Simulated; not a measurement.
# P: energies, forces and stress near the listed structure

Aim: see how energy, forces, stress and gap of P answer to further strains and shifts, distortions that keep the symmetry. Nothing is relaxed unless a step says so.

Method: DFT PBEsol, scalar-relativistic, plane waves, PAW.

1 further run of the same task is left out (set aside as unsound or not needed).

### 1 The system as given

Symmetry: Cmce, No. 64, orthorhombic system. The conventional cell has a = 3.310 Å, b = 10.500 Å, c = 4.380 Å, α = 90.00°, β = 90.00°, γ = 90.00°. Around P (site symmetry m) lie 3 P at 2.17 to 2.20 Å.

As a file:

```xyz
4
Lattice="1.6550 -5.2500 0.0000 1.6550 5.2500 0.0000 0.0000 0.0000 4.3800" Properties=species:S:1:pos:R:3 pbc="T T T"
P     1.6550    4.2210    3.9858
P     1.6550   -1.0290    2.5842
P     1.6550   -4.2210    0.3942
P     1.6550    1.0290    1.7958
```

The structure comes from the Crystallography Open Database.

### 2 A change within a subgroup

What differs from the listed cell: strain xx, yy, zz, yz, xz, xy = -4.1, +3.7, -6.4, -5.2, +0.0, +0.0 %; atoms moved by 0.03 Å root mean square, at most 0.05 Å.

input.yaml reads:

```yaml
crystal:
  lattice:
    - [1.58636715, -5.445825, 0.27531]
    - [1.58636715, 5.445825, -0.27531]
    - [0.0, -0.2296872, 4.1000304]
  atoms:
    - { symbol: P, position: [0.0968070255, 0.9031929745, 0.9118356673] }
    - { symbol: P, position: [0.5964080261, 0.4035919739, 0.592711631] }
    - { symbol: P, position: [0.9003984512, 0.0996015488, 0.0846825428] }
    - { symbol: P, position: [0.4063864971, 0.5936135029, 0.4107701589] }
basis:
  ecutwfc: 420
kpoints:
  mp_grid: { grid: [12, 12, 8] }
hamiltonian:
  xc: pbesol
scf:
  occupations: { method: gaussian, width: 0.05 }
output:
  forces: true
  stress: true
  eigenvalues: true
  write_density: true
  write_potential: true
  elf: true
  volumetric_format: npy
```

Started as:

```sh
dft run input.yaml --threads 1 --pin off --max-ram 1331MiB --backend cpu --events-out ev --progress --plain --runs-dir out
```

Output (excerpt; [...] marks lines left out):

```text
Warning: RAYON_NUM_THREADS=1 ignored (pool sized by the plan → 1); use --threads N
[...]
Pseudopotentials: kind: paw
Pseudopotential: P, paw, valence charge 5, recommended cutoff 420 eV (normal), P.paw
Functional definition: PBEsol
[...]
Crystal: 4 atoms, lattice volume = 70.640 Å³
Basis set: ecut = 420 eV, 1387 PW (Γ), exchange–correlation on 80×80×60 points (8 copies of the dense FFT grid, shifted against one another)
Bands: 14, of which v1, the nominal top of the filled ones, is band 10 counted from 1 (9 counted from 0)
Symmetry: 2 space group operations
Space group: Cm (ITA 8), of the structure as read, at distance tolerance 4.1e-5 Å
k-points: 320 of 1152 (time reversal used)
[...]
SCF iter   1: F=—  HF=-2959.361286 eV  |F-HF|=—  |Δ(HF+E_count)|=         —  Δρ=5.44e-3  dr2=2.05e-2  ethr=1.77e-3  ⟨swp⟩=8.0  Hψ=34803  notcnv=0
[...]
SCF iter   7: F=-2959.357609 eV  HF=-2959.357609 eV  |F-HF|=9.03e-9  |Δ(HF+E_count)|=   1.10e-9  Δρ=3.62e-6  dr2=1.83e-8  ethr=5.00e-10  ⟨swp⟩=13.1  Hψ=38415  notcnv=0
[...]
SCF converged after 7 iterations
Free energy (F): -2959.357609 eV
[...]
E sigma→0 (E₀):  -2959.357511 eV
Entropy (-TS):   -0.000195 eV (-0.049 meV/atom)
Fermi energy:    8.236548 eV
[...]
--- Forces (eV/Å), atoms counted from 1 ---
  atom   1  P      0.00000000    -0.44174348     1.96377901
  atom   2  P      0.00000000    -0.58581412    -3.40301931
  atom   3  P      0.00000000     0.45650647    -1.33287622
  atom   4  P      0.00000000     0.57105293     2.77211308
[...]
--- Stress (GPa, compression-positive) ---
       21.722339      -0.000000       0.000000
       -0.000000       2.925884       5.815173
        0.000000       5.815172      18.367583
  P = ⅓ Tr σ = 14.3386 GPa (143.386 kbar)
--- Band table (eV; the first three rows and the last of 320) ---
  k-point 0: bands = ["-8.5696", "-5.5670", "-0.5702", "0.7868", "2.8689", "3.6879", "4.3990", "5.1663", "5.2994", "7.6484", "8.8323", "9.3524", "10.3319", "12.5037"]
[...]
```

Run time: 93 s. Hardware: 1 thread of an x86-64 CPU, shared host; peak memory 0.62 GiB.

The maps below are laid out on this run's own conventional cell (a, b, c = 10.906, 3.173, 4.106 Å).

Density in a lattice plane of the grid's cell (edges 10.91 and 4.11 Å, at 0.000 of the third edge), which holds P.

Ten even steps from '0' (0.03 e/Å³) to '9' (0.84 e/Å³):
```
656520001242100000027227
211100003786311100014775
000000016417646631001332
001100027749895772000110
023310013665571361000000
257741000111268730000111
671372000000124310002565
994761000011011000027749
```
Columns run along the first of these edges and rows up along the second, over one cell in 24 and 8 even steps from the bottom left corner. Atoms in the plane (fractional): P at (0.10, 0.09), P at (0.60, 0.41), P at (0.90, 0.92), P at (0.41, 0.59).

ELF in the same plane.

Values, 6 rows by 12 columns:
```
0.58 0.80 0.74 0.03 0.22 0.57 0.27 0.08 0.08 0.14 0.73 0.09
0.14 0.08 0.05 0.07 0.65 0.05 0.67 0.75 0.87 0.07 0.34 0.51
0.04 0.13 0.08 0.14 0.94 0.21 0.87 0.26 0.95 0.17 0.08 0.13
0.15 0.52 0.33 0.06 0.87 0.77 0.64 0.05 0.67 0.09 0.05 0.08
0.61 0.07 0.73 0.11 0.09 0.09 0.26 0.57 0.23 0.03 0.76 0.79
0.89 0.14 0.97 0.11 0.06 0.13 0.07 0.13 0.06 0.14 0.97 0.13
```
Columns run along the first of these edges and rows up along the second, over one cell in 12 and 6 even steps from the bottom left corner. Atoms in the plane (fractional): P at (0.10, 0.09), P at (0.60, 0.41), P at (0.90, 0.92), P at (0.41, 0.59).

Both are smooth fields of the valence electrons: close to the nuclei they are not physical.

The highest ELF values outside the cores: 0.97 beside P, off the lines to its neighbours, 0.9 Å from P; 0.90 on the P–P line, 1.0 Å from P.

### 3 A change within a subgroup

What differs from the listed cell: strain xx, yy, zz, yz, xz, xy = -1.4, +6.2, -4.2, +0.0, -2.9, +0.0 %; atoms moved by 0.06 Å root mean square, at most 0.06 Å.

input.yaml reads:

```yaml
crystal:
  lattice:
    - [1.6310356, -5.5739775, -0.04794535]
    - [1.6310356, 5.5739775, -0.04794535]
    - [-0.1268886, 0.0, 4.195602]
  atoms:
    - { symbol: P, position: [0.099926297, 0.9034653527, 0.9233303372] }
    - { symbol: P, position: [0.5965346473, 0.400073703, 0.5766696628] }
    - { symbol: P, position: [0.8833654642, 0.0798264085, 0.0886146866] }
    - { symbol: P, position: [0.4201735915, 0.6166345358, 0.4113853134] }
basis:
  ecutwfc: 420
kpoints:
  mp_grid: { grid: [12, 12, 8] }
hamiltonian:
  xc: pbesol
scf:
  occupations: { method: gaussian, width: 0.05 }
output:
  forces: true
  stress: true
  eigenvalues: true
  populations: true
```

Started as:

```sh
dft run input.yaml --threads 1 --pin off --max-ram 1331MiB --backend cpu --events-out ev --progress --plain --runs-dir out
```

Output (excerpt; [...] marks lines left out):

```text
Warning: RAYON_NUM_THREADS=1 ignored (pool sized by the plan → 1); use --threads N
[...]
Pseudopotentials: kind: paw
Pseudopotential: P, paw, valence charge 5, recommended cutoff 420 eV (normal), P.paw
Functional definition: PBEsol
[...]
Crystal: 4 atoms, lattice volume = 76.220 Å³
Basis set: ecut = 420 eV, 1479 PW (Γ), exchange–correlation on 80×80×60 points (8 copies of the dense FFT grid, shifted against one another)
Bands: 14, of which v1, the nominal top of the filled ones, is band 10 counted from 1 (9 counted from 0)
Symmetry: 2 space group operations
Space group: C2 (ITA 5), of the structure as read, at distance tolerance 4.2e-5 Å
k-points: 320 of 1152 (time reversal used)
[...]
SCF iter   1: F=—  HF=-2959.849104 eV  |F-HF|=—  |Δ(HF+E_count)|=         —  Δρ=4.54e-3  dr2=1.55e-2  ethr=1.77e-3  ⟨swp⟩=7.9  Hψ=34322  notcnv=0
[...]
Free energy (F): -2959.845793 eV
[...]
E sigma→0 (E₀):  -2959.845623 eV
Entropy (-TS):   -0.000342 eV (-0.085 meV/atom)
Fermi energy:    7.376398 eV
[...]
--- Forces (eV/Å), atoms counted from 1 ---
  atom   1  P      0.68566394     0.18332417     0.46092272
  atom   2  P     -0.68566394     0.18332417    -0.46092272
  atom   3  P      0.71469254    -0.18332346    -1.85078023
  atom   4  P     -0.71469254    -0.18332346     1.85078023
[...]
--- Stress (GPa, compression-positive) ---
        6.245972      -0.000000       4.086703
       -0.000000      -3.850877       0.000000
        4.086703       0.000000       7.677167
  P = ⅓ Tr σ = 3.3574 GPa (33.574 kbar)
--- Band table (eV; the first three rows and the last of 320) ---
  k-point 0: bands = ["-8.6425", "-5.9378", "-1.2933", "0.3832", "2.4401", "3.1023", "3.1905", "4.4626", "4.7371", "6.7148", "7.8393", "8.3288", "9.3269", "11.1961"]
[...]
--- Löwdin populations: 4 sites ---
  site symbol       q [e]
     0      P      4.9165
     1      P      4.9165
     2      P      4.8986
     3      P      4.8986
  spilling = 0.018492 (of n_electrons = 20.000000)
```

Wall time 90 s (1 thread of an x86-64 CPU, shared host); peak memory 0.65 GiB.

By site:

| atom | Löwdin electrons |
| --- | --- |
| P1 | 4.92 |
| P2 | 4.92 |
| P3 | 4.90 |
| P4 | 4.90 |

The Löwdin counts miss 0.37 of the 20 electrons, which the atomic orbitals do not span, so they are no charges.

### 4 A distortion that keeps the symmetry

Against the listed cell: strain xx, yy, zz, yz, xz, xy = -8.0, -1.5, +3.5, +0.0, +0.0, +0.0 %; atoms moved by 0.06 Å root mean square, at most 0.06 Å.

input.yaml reads:

```yaml
crystal:
  lattice:
    - [1.52241795, -5.1704625, 0.0]
    - [1.52241795, 5.1704625, 0.0]
    - [0.0, 0.0, 4.5330372]
  atoms:
    - { symbol: P, position: [0.0941535716, 0.9058464284, 0.8998694691] }
    - { symbol: P, position: [0.5941535716, 0.4058464284, 0.6001305309] }
    - { symbol: P, position: [0.9058464284, 0.0941535716, 0.1001305309] }
    - { symbol: P, position: [0.4058464284, 0.5941535716, 0.3998694691] }
basis:
  ecutwfc: 420
kpoints:
  mp_grid: { grid: [12, 12, 8] }
hamiltonian:
  xc: pbesol
scf:
  occupations: { method: gaussian, width: 0.05 }
output:
  forces: true
  stress: true
  eigenvalues: true
  populations: true
```

Started as:

```sh
dft run input.yaml --threads 1 --pin off --max-ram 1331MiB --backend cpu --events-out ev --progress --plain --runs-dir out
```

Output (excerpt; [...] marks lines left out):

```text
Warning: RAYON_NUM_THREADS=1 ignored (pool sized by the plan → 1); use --threads N
[...]
Pseudopotentials: kind: paw
Pseudopotential: P, paw, valence charge 5, recommended cutoff 420 eV (normal), P.paw
Functional definition: PBEsol
[...]
Crystal: 4 atoms, lattice volume = 71.365 Å³
Basis set: ecut = 420 eV, 1383 PW (Γ), exchange–correlation on 80×80×64 points (8 copies of the dense FFT grid, shifted against one another)
Bands: 14, of which v1, the nominal top of the filled ones, is band 10 counted from 1 (9 counted from 0)
Symmetry: 8 space group operations
Space group: Cmce (ITA 64), of the structure as read, at distance tolerance 4.1e-5 Å
k-points: 215 of 1152
[...]
SCF iter   1: F=—  HF=-2959.184126 eV  |F-HF|=—  |Δ(HF+E_count)|=         —  Δρ=3.80e-3  dr2=9.11e-3  ethr=1.77e-3  ⟨swp⟩=7.9  Hψ=23419  notcnv=0
[...]
Free energy (F): -2959.183864 eV
[...]
E sigma→0 (E₀):  -2959.183664 eV
Entropy (-TS):   -0.000400 eV (-0.100 meV/atom)
Fermi energy:    8.485923 eV
[...]
--- Forces (eV/Å), atoms counted from 1 ---
  atom   1  P      0.00000000    -1.28192157     2.40275417
  atom   2  P     -0.00000000    -1.28192157    -2.40275417
  atom   3  P     -0.00000000     1.28192157    -2.40275417
  atom   4  P      0.00000000     1.28192157     2.40275417
[...]
--- Stress (GPa, compression-positive) ---
       29.203471      -0.000000       0.000000
       -0.000000      11.288501      -0.000000
        0.000000      -0.000000      19.388985
  P = ⅓ Tr σ = 19.9603 GPa (199.603 kbar)
--- Band table (eV; the first three rows and the last of 215) ---
  k-point 0: bands = ["-8.9452", "-6.0236", "-2.1438", "0.6130", "2.7302", "3.6650", "4.2023", "5.0519", "5.7422", "6.9410", "8.3690", "9.5668", "10.9462", "11.8716"]
[...]
--- Löwdin populations: 4 sites ---
  site symbol       q [e]
     0      P      4.8848
     1      P      4.8848
     2      P      4.8848
     3      P      4.8848
  spilling = 0.023043 (of n_electrons = 20.000000)
```

Run time: 31 s. Hardware: 1 thread of an x86-64 CPU, shared host; peak memory 0.48 GiB.

Site by site:

| atom | Löwdin electrons |
| --- | --- |
| P1 | 4.88 |
| P2 | 4.88 |
| P3 | 4.88 |
| P4 | 4.88 |

The Löwdin counts miss 0.46 of the 20 electrons, which the atomic orbitals do not span, so they are no charges.

### 5 A change within a subgroup

Against the listed cell: strain xx, yy, zz, yz, xz, xy = -2.9, -0.9, -1.9, +0.0, +0.0, +0.0 %; atoms moved by 0.10 Å root mean square, at most 0.10 Å.

input.yaml reads:

```yaml
crystal:
  lattice:
    - [1.606674, -5.200125, 0.0]
    - [1.606674, 5.200125, 0.0]
    - [0.0, 0.0, 4.297218]
  atoms:
    - { symbol: P, position: [0.0864156821, 0.9090771816, 0.9142448254] }
    - { symbol: P, position: [0.5909228184, 0.4135843179, 0.5857551746] }
    - { symbol: P, position: [0.9090771816, 0.0864156821, 0.0857551746] }
    - { symbol: P, position: [0.4135843179, 0.5909228184, 0.4142448254] }
basis:
  ecutwfc: 420
kpoints:
  mp_grid: { grid: [12, 12, 8] }
hamiltonian:
  xc: pbesol
scf:
  occupations: { method: gaussian, width: 0.05 }
output:
  forces: true
  stress: true
  eigenvalues: true
  populations: true
```

Started as:

```sh
dft run input.yaml --threads 1 --pin off --max-ram 1331MiB --backend cpu --events-out ev --progress --plain --runs-dir out
```

Output (excerpt; [...] marks lines left out):

```text
Warning: RAYON_NUM_THREADS=1 ignored (pool sized by the plan → 1); use --threads N
[...]
Pseudopotentials: kind: paw
Pseudopotential: P, paw, valence charge 5, recommended cutoff 420 eV (normal), P.paw
Functional definition: PBEsol
[...]
Crystal: 4 atoms, lattice volume = 71.806 Å³
Basis set: ecut = 420 eV, 1391 PW (Γ), exchange–correlation on 80×80×60 points (8 copies of the dense FFT grid, shifted against one another)
Bands: 14, of which v1, the nominal top of the filled ones, is band 10 counted from 1 (9 counted from 0)
Symmetry: 4 space group operations
Space group: C2221 (ITA 20), of the structure as read, at distance tolerance 4.2e-5 Å
k-points: 215 of 1152 (time reversal used)
[...]
SCF iter   1: F=—  HF=-2959.013438 eV  |F-HF|=—  |Δ(HF+E_count)|=         —  Δρ=4.30e-3  dr2=1.29e-2  ethr=1.77e-3  ⟨swp⟩=8.1  Hψ=23759  notcnv=0
[...]
Free energy (F): -2959.012620 eV
[...]
E sigma→0 (E₀):  -2959.012582 eV
Entropy (-TS):   -0.000077 eV (-0.019 meV/atom)
Fermi energy:    8.247184 eV
[...]
--- Forces (eV/Å), atoms counted from 1 ---
  atom   1  P      0.21184252    -4.10421524    -0.26776107
  atom   2  P     -0.21184252    -4.10421524     0.26776107
  atom   3  P      0.21184252     4.10421524     0.26776107
  atom   4  P     -0.21184252     4.10421524    -0.26776107
[...]
--- Stress (GPa, compression-positive) ---
       10.959046       0.000000       0.000000
        0.000000      32.909199       0.000000
        0.000000       0.000000      13.362416
  P = ⅓ Tr σ = 19.0769 GPa (190.769 kbar)
--- Band table (eV; the first three rows and the last of 215) ---
  k-point 0: bands = ["-9.1201", "-5.0360", "-2.7814", "0.7557", "2.1318", "3.2516", "4.1841", "5.4397", "5.7299", "6.9631", "8.8345", "9.7021", "10.2552", "10.5590"]
[...]
--- Löwdin populations: 4 sites ---
  site symbol       q [e]
     0      P      4.8817
     1      P      4.8817
     2      P      4.8817
     3      P      4.8817
  spilling = 0.023658 (of n_electrons = 20.000000)
```

Run time: 57 s. Hardware: 1 thread of an x86-64 CPU, shared host; peak memory 0.53 GiB.

Site by site:

| atom | Löwdin electrons |
| --- | --- |
| P1 | 4.88 |
| P2 | 4.88 |
| P3 | 4.88 |
| P4 | 4.88 |

The Löwdin counts miss 0.47 of the 20 electrons, which the atomic orbitals do not span, so they are no charges.

Sizes of the forces (eV/Å): P1 4.12, P2 4.12, P3 4.12, P4 4.12.

### 6 Results

```
step                                  case  energy (meV/atom)  pressure (GPa)  largest force (eV/Å)  gap on the mesh (eV)
   2            a change within a subgroup               +0.0            14.3                  3.45                  0.04
   3            a change within a subgroup             -122.0             3.4                  1.99                  0.00
   4  a distortion that keeps the symmetry              +43.5            20.0                  2.72                  0.00
   5            a change within a subgroup              +86.2            19.1                  4.12                  0.10
```

Energies are counted from step 2, with the smearing taken to zero. A gap of 0.00 means none on the mesh at this level.

In words: Among the distorted cells of the listed formula and level the largest force, 4.12 eV/Å, comes in step 5, shared by 4 atoms. Among the distorted cells of the listed formula and level the gap runs from none (metal) to 0.10 eV.
